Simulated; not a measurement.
CdPbS2:

```
Pb Cd S
1.0
     2.03929    1.17738    6.62259
    -2.03929    1.17738    6.62259
     0.00000   -2.35477    6.62259
Pb Cd S
1 1 2
Direct
  0.50000 0.50000 0.50000
  0.00000 0.00000 0.00000
  0.25872 0.25872 0.25872
  0.74128 0.74128 0.74128
```

The cell comes from a database or a generator and needn't be the stable form of this composition.

| Item | Value |
| --- | --- |
| Program | unnamed code |
| Task | single point |
| Functional | PBEsol |
| Potentials or basis | built-in PAW |
| Cutoff | 420 eV (not typed: the program's choice for these potentials) |
| k mesh | 8 × 8 × 8 |
| Occupations | fermi-dirac, width 0.05 eV |
| Spin | no spin polarisation |

On this cell: pressure -3.6 GPa; largest force 0.038 eV/Å; band gap on the k mesh 0.88 eV, indirect (least direct gap 1.01 eV).

The same run follows on a disturbed copy (atoms moved at random, drawn with an rms of 0.05 Å):

```
Pb Cd S
1.0
     2.03929    1.17738    6.62259
    -2.03929    1.17738    6.62259
     0.00000   -2.35477    6.62259
Pb Cd S
1 1 2
Direct
  0.49399 0.49645 0.50470
  0.00139 0.99554 0.00798
  0.26046 0.25958 0.25452
  0.74260 0.75781 0.72595
```

Q: What does the disturbed cell give?

A: The energy moves by +3.9 meV/atom; pressure -3.4 GPa; largest force 0.287 eV/Å; band gap on the k mesh 0.89 eV, indirect (least direct gap 1.03 eV).

Forces in eV/Å, atoms in the order of the input:
```
Pb  -0.003  0.033  0.285
Cd  -0.023  0.056 -0.232
S   -0.036  0.036  0.095
S    0.062 -0.125 -0.148
```

Stress tensor (GPa, compression positive):
```
-3.34 -0.16 -0.18
-0.16 -3.65  0.17
-0.18  0.17 -3.33
```

Caveats: spin-orbit coupling is left out, which as a rule narrows the gap of such compounds by several tenths of an eV; the PAW data sets come from PBE, with cores solved anew for the run's functional, which leaves a small shift of forces and pressure.

A k mesh can miss the band edges.

Of two timed runs behind this (PBEsol single point; inputs of 4 atoms), the shorter took 5.4 s of wall time and the longer 34 s, on one thread of Intel Xeon at 2.3 GHz. Launch command: `dft run input.yaml --threads 1 --pin off --max-ram 3584MiB --backend cpu --events-out ev --progress --plain --runs-dir out`. The hosts were shared, and the program was a development build.
